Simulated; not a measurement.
# C₃H₃F₂InO₂: a spread of methods and bases

Aim: run C₃H₃F₂InO₂ under a spread of inputs, and see what each costs and gives.

The runs use an electronic-structure code, Gaussian basis; the settings change from run to run.

## 1. The molecule

The geometry comes from an earlier relaxation with PBE0-D4 in a triple-zeta def2 set; it is a stationary point, not always the lowest conformer. In takes a core potential in def2 sets; no spin-orbit term is included.

11 atoms, charge 0, spin multiplicity 1.

Atoms are counted from 1 here; the program's logs count them from 0.

Bond lengths: F1–In2 1.932 Å, In2–F3 1.932 Å, In2–O4 2.098 Å, In2–O8 2.098 Å, O4–C5 1.266 Å, C5–C6 1.391 Å, C5–H9 1.096 Å, C6–C7 1.391 Å, C6–H10 1.082 Å, C7–O8 1.266 Å, C7–H11 1.096 Å. Angles: F1–In2–F3 121.2°, F1–In2–O4 110.2°, F1–In2–O8 110.2°, F3–In2–O4 110.3°, F3–In2–O8 110.3°, O4–In2–O8 90.3°, In2–O4–C5 123.5°, O4–C5–C6 128.4°, O4–C5–H9 114.7°, C6–C5–H9 116.9°, C5–C6–C7 125.9°, C5–C6–H10 117.0°, C7–C6–H10 117.0°, C6–C7–O8 128.4°, C6–C7–H11 116.9°, O8–C7–H11 114.7°, In2–O8–C7 123.5°.

## 2. B97/def2-TZVPP

This run has atoms shaken by 0.03 Å.

in.yaml

```yaml
crystal:
  periodic: [false, false, false]
  atoms:
    - {symbol: F, position_ang: [-0.950268, -2.128636, 2.367344]}
    - {symbol: In, position_ang: [0.436425, -1.159694, 1.422564]}
    - {symbol: F, position_ang: [2.330970, -1.435136, 1.891769]}
    - {symbol: O, position_ang: [0.014033, 0.816610, 1.332772]}
    - {symbol: C, position_ang: [-0.259410, 1.478200, 0.205146]}
    - {symbol: C, position_ang: [-0.289940, 0.917743, -1.056916]}
    - {symbol: C, position_ang: [-0.085303, -0.454216, -1.438155]}
    - {symbol: O, position_ang: [0.205840, -1.351516, -0.690177]}
    - {symbol: H, position_ang: [-0.525465, 2.517729, 0.359409]}
    - {symbol: H, position_ang: [-0.568737, 1.594654, -1.865069]}
    - {symbol: H, position_ang: [-0.183455, -0.706327, -2.506710]}
basis:
  gaussian: {orbitals: def2-TZVPP}
hamiltonian: {xc: {name: B97}}
```

Run with:

```
$ dft run in.yaml --threads 8 --pin off --events-out ev --progress --plain --max-ram 18278MiB
```

Standard output:

```text
Functional definition: B97
  name "B97"
  cite "Becke, J. Chem. Phys. 107, 8554 (1997) doi:10.1063/1.475007"
  parameter cx = 0.1943
  parameter cx0 = 0.8094
  parameter cx1 = 0.5073
  parameter cx2 = 0.7481
  parameter css0 = 0.1737
  parameter css1 = 2.3487
  parameter css2 = -2.4868
  parameter cos0 = 0.9454
  parameter cos1 = 0.7471
  parameter cos2 = -4.5961
  exchange = spin_sum(e_x_unif_s*poly(b97_u_x, cx0, cx1, cx2)) + cx*exact_x
  correlation = spin_sum(e_c_pw_same_spin*poly(b97_u_same, css0, css1, css2))
      + integral(e_c_pw_opposite_spin*poly(b97_u_opposite, cos0, cos1, cos2))
1796 factors; their error is unknown
mean field evaluation 1: about -17852.5062 eV, gradient 8.7e1 eV
mean field evaluation 2: about -17827.7943 eV, gradient 1.5e2 eV
mean field evaluation 4: about -17865.0769 eV, gradient 6.7e0 eV
mean field evaluation 8: about -17865.1584 eV, gradient 3.5e-1 eV
mean field evaluation 16: about -17865.2118 eV, gradient 7.7e-4 eV
mean field -17865.21177489 eV, -656.5344232517 hartree, gradient 4.3e-5 eV, S^2 0.000000; 0 other end points of the search recorded, 0 dependent functions left out
reference -17865.21182311 eV, -656.5344250236 hartree; 38, 38 occupied and 271, 271 virtual orbitals, 1796 factors
Total energy: -17865.21182311 eV, -656.5344250236 hartree
```

Wall time 8 s (8 threads of Arm Neoverse V1, shared host); peak memory 0.9 GiB.

## 3. rPW86-PBE/def2-SVP

Set apart from the defaults: atoms shaken by 0.15 Å, a point charge of 0.50 e beside it, D4 dispersion.

in.yaml

```yaml
crystal:
  periodic: [false, false, false]
  atoms:
    - {symbol: F, position_ang: [-1.130095, -2.293019, 2.093970]}
    - {symbol: In, position_ang: [0.404502, -1.132031, 1.536590]}
    - {symbol: F, position_ang: [2.316190, -1.594908, 2.048686]}
    - {symbol: O, position_ang: [0.240542, 0.870674, 1.035057]}
    - {symbol: C, position_ang: [-0.003625, 1.635206, 0.211846]}
    - {symbol: C, position_ang: [-0.599830, 0.723343, -1.240296]}
    - {symbol: C, position_ang: [-0.386666, -0.407800, -1.425558]}
    - {symbol: O, position_ang: [0.066312, -1.500203, -0.667170]}
    - {symbol: H, position_ang: [-0.258783, 2.791635, 0.240783]}
    - {symbol: H, position_ang: [-0.527808, 1.820617, -1.900480]}
    - {symbol: H, position_ang: [0.039488, -0.348231, -2.324497]}
basis:
  gaussian: {orbitals: def2-SVP, point_charges: [{charge: 0.50, position_ang: [5.108, 0.545, 0.201]}]}
hamiltonian: {xc: {name: rPW86-PBE}, dispersion: d4}
output: {forces: true}
```

Launched as before.

Standard output, shortened:

```text
Functional definition: rPW86-PBE
  name "rPW86-PBE"
  cite "Murray, Lee & Langreth, J. Chem. Theory Comput. 5, 2754 (2009) doi:10.1021/ct900365q"
  cite "Perdew, Burke & Ernzerhof, Phys. Rev. Lett. 77, 3865 (1996) doi:10.1103/PhysRevLett.77.3865"
  parent pbe
[...]
1546 factors; their error is unknown
[...]
mean field -17875.36386190 eV, -656.9075055679 hartree, gradient 3.2e-5 eV, S^2 0.000000; 0 other end points of the search recorded, 0 dependent functions left out
[...]
reference -17875.36400267 eV, -656.9075107412 hartree; 38, 38 occupied and 101, 101 virtual orbitals, 1546 factors
Total energy: -17875.68887387 eV, -656.9194495377 hartree
Atom 0 at    -1.130095    -2.293019     2.093970 Å, force     0.393518     0.633377     0.300733 eV/Å
Atom 1 at     0.404502    -1.132031     1.536590 Å, force     0.136862    -3.382847    -1.086433 eV/Å
Atom 2 at     2.316190    -1.594908     2.048686 Å, force    -0.775246     0.610649    -0.151169 eV/Å
Atom 3 at     0.240542     0.870674     1.035057 Å, force     3.064945    -1.924870     7.717033 eV/Å
Atom 4 at    -0.003625     1.635206     0.211846 Å, force    -6.311565     1.711745    -8.782089 eV/Å
Atom 5 at    -0.599830     0.723343    -1.240296 Å, force    -1.668357    24.244116     5.555813 eV/Å
Atom 6 at    -0.386666    -0.407800    -1.425558 Å, force     4.371189   -16.983929     1.451246 eV/Å
Atom 7 at     0.066312    -1.500203    -0.667170 Å, force    -0.965072     2.106439     0.055340 eV/Å
Atom 8 at    -0.258783     2.791635     0.240783 Å, force     1.243130    -1.215396     0.288343 eV/Å
Atom 9 at    -0.527808     1.820617    -1.900480 Å, force    -0.672494    -3.766019     0.313302 eV/Å
Atom 10 at     0.039488    -0.348231    -2.324497 Å, force     1.178685    -1.949609    -5.700886 eV/Å
Dipole moment:    -0.178788     1.304795    -0.145146 e Å
```

It took 2.6 s on 8 threads of Arm Neoverse V1, shared host; peak memory 0.28 GiB.

Largest force 24.928 eV/Å, dipole 6.36 D.

## 4. CCSD(T)/def2-SVP

Options: density fitting with def2-universal-jkfit.

in.yaml

```yaml
crystal:
  periodic: [false, false, false]
  atoms:
    - {symbol: F, position_ang: [-0.946562, -2.144617, 2.348669]}
    - {symbol: In, position_ang: [0.461569, -1.202864, 1.419884]}
    - {symbol: F, position_ang: [2.316956, -1.449972, 1.897962]}
    - {symbol: O, position_ang: [0.008133, 0.842343, 1.298773]}
    - {symbol: C, position_ang: [-0.271943, 1.432763, 0.214603]}
    - {symbol: C, position_ang: [-0.338138, 0.898367, -1.067904]}
    - {symbol: C, position_ang: [-0.100680, -0.428212, -1.412271]}
    - {symbol: O, position_ang: [0.213864, -1.392728, -0.655151]}
    - {symbol: H, position_ang: [-0.487137, 2.502529, 0.318677]}
    - {symbol: H, position_ang: [-0.597320, 1.575869, -1.870179]}
    - {symbol: H, position_ang: [-0.193343, -0.690377, -2.472565]}
basis:
  gaussian: {orbitals: def2-SVP, fitting: {mean_field: def2-universal-jkfit}}
hamiltonian: {xc: {name: HF}}
correlation: {method: ccsd_t}
```

The command is unchanged.

Standard output, shortened:

```text
Functional definition: HF
  name "HF"
  cite "Fock, Z. Phys. 61, 126 (1930) doi:10.1007/BF01340294"
  parent pbe
[...]
805 factors; integrals over basis functions are off by at most 2.3e-1 eV
[...]
mean field -17765.81474731 eV, -652.8816498619 hartree, gradient 2.1e-6 eV, S^2 0.000000; 0 other end points of the search recorded, 0 dependent functions left out
11 core orbitals not correlated: weight in the atoms' cores, before any rotation towards them, 1.000 or more for the frozen orbitals, at most 0.000 for the correlated occupied ones
reference -17765.81474731 eV, -652.8816498619 hartree; 27, 27 occupied and 101, 101 virtual orbitals, 805 factors
second order -32.65934651 eV of doubles, -0.00000000 eV of singles
cycle   1  -32.24520739 eV  change    4.1e-1 eV  update   1.7e-1
[...]
cycle  11  -33.37768224 eV  change    2.8e-5 eV  update   9.1e-6
perturbative correction -1.00262626 eV, -0.0368458354 hartree
Total energy: -17800.19505581 eV, -654.1451028954 hartree
```

It took 30 s on 8 threads of Arm Neoverse V1, shared host; peak memory 1.1 GiB.

T1 0.018.

## 5. BHLYP/x2c-TZVPPall

Options: charge -1, multiplicity 2.

Changes to in.yaml since step 4:

```diff
@@ -15,4 +15,6 @@
 basis:
-  gaussian: {orbitals: def2-SVP, fitting: {mean_field: def2-universal-jkfit}}
-hamiltonian: {xc: {name: HF}}
-correlation: {method: ccsd_t}
+  gaussian: {orbitals: x2c-TZVPPall}
+total_charge: -1
+magnetization: {spin_polarized: true, initial_magnetization: 1}
+hamiltonian: {xc: {name: BHLYP}}
+output: {forces: true}
```

Same command.

Standard output, shortened:

```text
Functional definition: BHLYP
  name "BHLYP"
  cite "Becke, J. Chem. Phys. 98, 1372 (1993) doi:10.1063/1.464304"
  cite "Becke, Phys. Rev. A 38, 3098 (1988) doi:10.1103/PhysRevA.38.3098"
  cite "Lee, Yang & Parr, Phys. Rev. B 37, 785 (1988) doi:10.1103/PhysRevB.37.785"
[...]
2274 factors; their error is unknown
[...]
mean field -172730.48632387 eV, -6347.7282914736 hartree, gradient 2.4e-5 eV, S^2 0.799637; 2 other end points of the search recorded, 0 dependent functions left out
[...]
reference -172730.48653655 eV, -6347.7282992892 hartree; 53, 52 occupied and 266, 267 virtual orbitals, 2274 factors
Total energy: -172730.48653655 eV, -6347.7282992892 hartree
Relativity: scalar
Atom 0 at    -0.946562    -2.144617     2.348669 Å, force    -0.203333    -0.429727     0.470222 eV/Å
Atom 1 at     0.461569    -1.202864     1.419884 Å, force    -0.643450     1.695910    -2.007857 eV/Å
Atom 2 at     2.316956    -1.449972     1.897962 Å, force     0.473205    -0.284646     0.375448 eV/Å
Atom 3 at     0.008133     0.842343     1.298773 Å, force     0.944043    -2.295895     3.191861 eV/Å
Atom 4 at    -0.271943     1.432763     0.214603 Å, force    -0.876090     2.127517    -2.958145 eV/Å
Atom 5 at    -0.338138     0.898367    -1.067904 Å, force     0.120216    -0.309544     0.366712 eV/Å
Atom 6 at    -0.100680    -0.428212    -1.412271 Å, force    -0.915425     2.553813    -2.585380 eV/Å
Atom 7 at     0.213864    -1.392728    -0.655151 Å, force     0.986476    -2.755604     2.789838 eV/Å
Atom 8 at    -0.487137     2.502529     0.318677 Å, force     0.046599    -0.255793    -0.054907 eV/Å
Atom 9 at    -0.597320     1.575869    -1.870179 Å, force     0.053114    -0.137826     0.163250 eV/Å
Atom 10 at    -0.193343    -0.690377    -2.472565 Å, force     0.014646     0.091792     0.248958 eV/Å
Dipole moment:     0.077715    -0.202804     0.240245 e Å
```

Wall time 22 s (8 threads of Arm Neoverse V1, shared host); peak memory 1.8 GiB.

Largest force 4.044 eV/Å, ⟨S²⟩ 0.800.

## 6. PBE-QIDH/def2-SVP

Changes to in.yaml since step 5:

```diff
@@ -15,6 +15,4 @@
 basis:
-  gaussian: {orbitals: x2c-TZVPPall}
-total_charge: -1
-magnetization: {spin_polarized: true, initial_magnetization: 1}
-hamiltonian: {xc: {name: BHLYP}}
+  gaussian: {orbitals: def2-SVP}
+hamiltonian: {xc: {name: PBE-QIDH}}
 output: {forces: true}
```

Same command.

Standard output, shortened:

```text
Functional definition: PBE-QIDH
  name "PBE-QIDH"
  cite "Brémond, Sancho-García, Pérez-Jiménez & Adamo, J. Chem. Phys. 141, 031101 (2014) doi:10.1063/1.4890314"
  cite "Perdew, Burke & Ernzerhof, Phys. Rev. Lett. 77, 3865 (1996) doi:10.1103/PhysRevLett.77.3865"
[...]
1440 factors; integrals over basis functions are off by at most 1.3e-3 eV
[...]
mean field -17815.75486087 eV, -654.7169151846 hartree, gradient 5.7e-6 eV, S^2 0.000000; 0 other end points of the search recorded, 0 dependent functions left out
11 core orbitals not correlated: weight in the atoms' cores, before any rotation towards them, 1.000 or more for the frozen orbitals, at most 0.000 for the correlated occupied ones
reference -17815.75487883 eV, -654.7169158445 hartree; 27, 27 occupied and 101, 101 virtual orbitals, 1440 factors
second order -37.22005320 eV of doubles, -0.00000000 eV of singles
[...]
Atom 1 at     0.461569    -1.202864     1.419884 Å, force     0.069016    -0.183252     0.216720 eV/Å
Atom 2 at     2.316956    -1.449972     1.897962 Å, force     0.173648     0.002610     0.015326 eV/Å
Atom 3 at     0.008133     0.842343     1.298773 Å, force    -0.056252     0.122556    -0.211298 eV/Å
Atom 4 at    -0.271943     1.432763     0.214603 Å, force     0.042125    -0.002351     0.292490 eV/Å
Atom 5 at    -0.338138     0.898367    -1.067904 Å, force    -0.012902     0.033083    -0.039112 eV/Å
Atom 6 at    -0.100680    -0.428212    -1.412271 Å, force     0.068008    -0.283916     0.046484 eV/Å
Atom 7 at     0.213864    -1.392728    -0.655151 Å, force    -0.062192     0.186922    -0.155144 eV/Å
Atom 8 at    -0.487137     2.502529     0.318677 Å, force    -0.023344     0.110538     0.002905 eV/Å
Atom 9 at    -0.597320     1.575869    -1.870179 Å, force    -0.037729     0.099657    -0.117967 eV/Å
Atom 10 at    -0.193343    -0.690377    -2.472565 Å, force    -0.011309    -0.019458    -0.110736 eV/Å
Dipole moment:    -0.283124     0.747307    -0.884571 e Å
```

It took 6.5 s on 8 threads of Arm Neoverse V1, shared host; peak memory 0.55 GiB.

Largest force 0.296 eV/Å, dipole 5.73 D.

## 7. CAM-B3LYP/def2-mTZVPP

Set apart from the defaults: finite nuclei.

Changes to in.yaml since step 6:

```diff
@@ -15,4 +15,3 @@
 basis:
-  gaussian: {orbitals: def2-SVP}
-hamiltonian: {xc: {name: PBE-QIDH}}
-output: {forces: true}
+  gaussian: {orbitals: def2-mTZVPP, nuclear_model: gaussian}
+hamiltonian: {xc: {name: CAM-B3LYP}}
```

Same command.

Standard output, shortened:

```text
Functional definition: CAM-B3LYP
  name "CAM-B3LYP"
  cite "Yanai, Tew & Handy, Chem. Phys. Lett. 393, 51 (2004) doi:10.1016/j.cplett.2004.06.011"
  cite "Iikura, Tsuneda, Yanai & Hirao, J. Chem. Phys. 115, 3540 (2001) doi:10.1063/1.1383587"
  cite "Becke, Phys. Rev. A 38, 3098 (1988) doi:10.1103/PhysRevA.38.3098"
  cite "Lee, Yang & Parr, Phys. Rev. B 37, 785 (1988) doi:10.1103/PhysRevB.37.785"
  cite "Vosko, Wilk & Nusair, Can. J. Phys. 58, 1200 (1980) doi:10.1139/p80-159"
[...]
  # Exact exchange under (alpha + beta erf(omega r))/r, Becke's under what is left of 1/r.
[...]
1743 factors; their error is unknown
497 factors; integrals over basis functions are off by at most 1.1e-5 eV
[...]
mean field -17864.00615092 eV, -656.4901173879 hartree, gradient 6.9e-5 eV, S^2 0.000000; 0 other end points of the search recorded, 0 dependent functions left out
reference -17864.00631436 eV, -656.4901233942 hartree; 38, 38 occupied and 166, 166 virtual orbitals, 1743 factors
Total energy: -17864.00631436 eV, -656.4901233942 hartree
```

It took 5 s on 8 threads of Arm Neoverse V1, shared host; peak memory 0.66 GiB.

## 8. PBE/x2c-TZVPPall

Options: atoms shaken by 0.08 Å, D4 dispersion.

in.yaml

```yaml
crystal:
  periodic: [false, false, false]
  atoms:
    - {symbol: F, position_ang: [-1.022008, -2.135721, 2.369286]}
    - {symbol: In, position_ang: [0.415659, -1.148866, 1.564774]}
    - {symbol: F, position_ang: [2.433212, -1.411775, 1.843063]}
    - {symbol: O, position_ang: [0.043357, 0.864565, 1.380144]}
    - {symbol: C, position_ang: [-0.395413, 1.341237, 0.207964]}
    - {symbol: C, position_ang: [-0.207959, 0.877760, -1.075763]}
    - {symbol: C, position_ang: [-0.017388, -0.481486, -1.360264]}
    - {symbol: O, position_ang: [0.317279, -1.361750, -0.711866]}
    - {symbol: H, position_ang: [-0.573131, 2.329631, 0.349163]}
    - {symbol: H, position_ang: [-0.616731, 1.531264, -1.893038]}
    - {symbol: H, position_ang: [-0.259564, -0.786678, -2.505810]}
basis:
  gaussian: {orbitals: x2c-TZVPPall}
hamiltonian: {xc: {name: PBE}, dispersion: d4}
output: {forces: true}
```

Same command.

Standard output, shortened:

```text
Functional definition: PBE
  name "PBE"
  cite "Perdew, Burke & Ernzerhof, Phys. Rev. Lett. 77, 3865 (1996) doi:10.1103/PhysRevLett.77.3865"
  parent pbe
[...]
1884 factors; their error is unknown
[...]
mean field -172710.12529950 eV, -6346.9800376290 hartree, gradient 2.3e-5 eV, S^2 0.000000; 0 other end points of the search recorded, 0 dependent functions left out
[...]
reference -172710.12535206 eV, -6346.9800395608 hartree; 52, 52 occupied and 267, 267 virtual orbitals, 1884 factors
Total energy: -172710.41579111 eV, -6346.9907129988 hartree
Relativity: scalar
Atom 0 at    -1.022008    -2.135721     2.369286 Å, force    -0.503754    -0.428547     0.296156 eV/Å
Atom 1 at     0.415659    -1.148866     1.564774 Å, force     2.305564    -0.182861    -0.509511 eV/Å
Atom 2 at     2.433212    -1.411775     1.843063 Å, force    -1.459727     0.098761    -0.103715 eV/Å
Atom 3 at     0.043357     0.864565     1.380144 Å, force    -1.064109    -0.056289    -1.110411 eV/Å
Atom 4 at    -0.395413     1.341237     0.207964 Å, force     3.055057    -1.943153     0.946889 eV/Å
Atom 5 at    -0.207959     0.877760    -1.075763 Å, force    -1.703821     0.920159    -0.032706 eV/Å
Atom 6 at    -0.017388    -0.481486    -1.360264 Å, force    -2.918405     5.702807    -8.670234 eV/Å
Atom 7 at     0.317279    -1.361750    -0.711866 Å, force     2.782036    -7.569382     6.812908 eV/Å
Atom 8 at    -0.573131     2.329631     0.349163 Å, force    -1.418119     3.332547     0.147718 eV/Å
Atom 9 at    -0.616731     1.531264    -1.893038 Å, force     0.519419    -0.631804     0.702208 eV/Å
Atom 10 at    -0.259564    -0.786678    -2.505810 Å, force     0.405861     0.757761     1.520697 eV/Å
Dipole moment:    -0.431985     0.554766    -0.629281 e Å
```

Run time: 6 s. Hardware: 8 threads of Arm Neoverse V1, shared host; peak memory 0.61 GiB.

Largest force 10.780 eV/Å, dipole 4.53 D.

## 9. BHLYP/def2-SVPD

Options: atoms shaken by 0.15 Å, finite nuclei, the search for lower states set to light.

in.yaml

```yaml
crystal:
  periodic: [false, false, false]
  atoms:
    - {symbol: F, position_ang: [-1.025603, -2.389301, 2.276122]}
    - {symbol: In, position_ang: [0.701912, -1.401439, 1.215893]}
    - {symbol: F, position_ang: [2.456602, -1.505892, 1.856216]}
    - {symbol: O, position_ang: [0.136311, 0.809690, 1.200224]}
    - {symbol: C, position_ang: [-0.127378, 1.039584, 0.363063]}
    - {symbol: C, position_ang: [-0.479188, 0.778998, -1.288696]}
    - {symbol: C, position_ang: [-0.132952, -0.417277, -1.593049]}
    - {symbol: O, position_ang: [0.342918, -1.219747, -0.464229]}
    - {symbol: H, position_ang: [-0.594266, 2.353939, 0.552596]}
    - {symbol: H, position_ang: [-0.914762, 1.468850, -1.960739]}
    - {symbol: H, position_ang: [-0.216432, -0.474780, -2.483556]}
basis:
  gaussian: {orbitals: def2-SVPD, nuclear_model: gaussian}
hamiltonian: {xc: {name: BHLYP}}
scf: {lower_state_search: light}
```

Launched as before.

Standard output:

```text
Functional definition: BHLYP
  name "BHLYP"
  cite "Becke, J. Chem. Phys. 98, 1372 (1993) doi:10.1063/1.464304"
  cite "Becke, Phys. Rev. A 38, 3098 (1988) doi:10.1103/PhysRevA.38.3098"
  cite "Lee, Yang & Parr, Phys. Rev. B 37, 785 (1988) doi:10.1103/PhysRevB.37.785"
  parameter a = 0.5
  exchange = (1 - a)*b88_x + a*exact_x
  correlation = lyp_c
2030 factors; their error is unknown
mean field evaluation 1: about -17820.4584 eV, gradient 7.7e1 eV
mean field evaluation 2: about -17814.2510 eV, gradient 1.0e2 eV
mean field evaluation 4: about -17830.7148 eV, gradient 4.4e0 eV
mean field evaluation 8: about -17830.7445 eV, gradient 1.1e-1 eV
mean field evaluation 16: about -17831.0207 eV, gradient 2.8e-4 eV
mean field -17831.02069484 eV, -655.2779242354 hartree, gradient 6.6e-5 eV, S^2 0.000000; 0 other end points of the search recorded, 0 dependent functions left out
reference -17831.02092977 eV, -655.2779328691 hartree; 38, 38 occupied and 170, 170 virtual orbitals, 2030 factors
Total energy: -17831.02092977 eV, -655.2779328691 hartree
```

Run time: 4.5 s. Hardware: 8 threads of Arm Neoverse V1, shared host; peak memory 0.61 GiB.

## 10. The runs in one table

| level | charge | multiplicity | geometry | functions | energy (eV) | time |
| --- | --- | --- | --- | --- | --- | --- |
| B97/def2-TZVPP | 0 | 1 | shaken | 309 | -17865.212 | 8 s |
| rPW86-PBE/def2-SVP | 0 | 1 | shaken, point charge | 139 | -17875.689 | 2.6 s |
| CCSD(T)/def2-SVP | 0 | 1 | relaxed | 139 | -17800.195 | 30 s |
| BHLYP/x2c-TZVPPall | -1 | 2 | relaxed | 319 | -172730.487 | 22 s |
| PBE-QIDH/def2-SVP | 0 | 1 | relaxed | 139 | -17828.162 | 6.5 s |
| CAM-B3LYP/def2-mTZVPP | 0 | 1 | relaxed | 204 | -17864.006 | 5 s |
| PBE/x2c-TZVPPall | 0 | 1 | shaken | 319 | -172710.416 | 6 s |
| BHLYP/def2-SVPD | 0 | 1 | shaken | 208 | -17831.021 | 4.5 s |

## 11. Summary of results

```
                                         quantity                      value
                                             runs                          8
                                         quickest  rPW86-PBE/def2-SVP, 2.6 s
                                          slowest     CCSD(T)/def2-SVP, 30 s
spread of total energies, same state and geometry                    63.8 eV
```

In words: CCSD(T)/def2-SVP took 11 times as long as rPW86-PBE/def2-SVP. The jobs differ in tasks and options as well as level. At the PBE0-D4/def2-TZVP geometry and in the same state, runs without warnings or point charges leave forces up to 0.30 eV/Å (PBE-QIDH/def2-SVP), against 10.8 eV/Å where the atoms were moved.
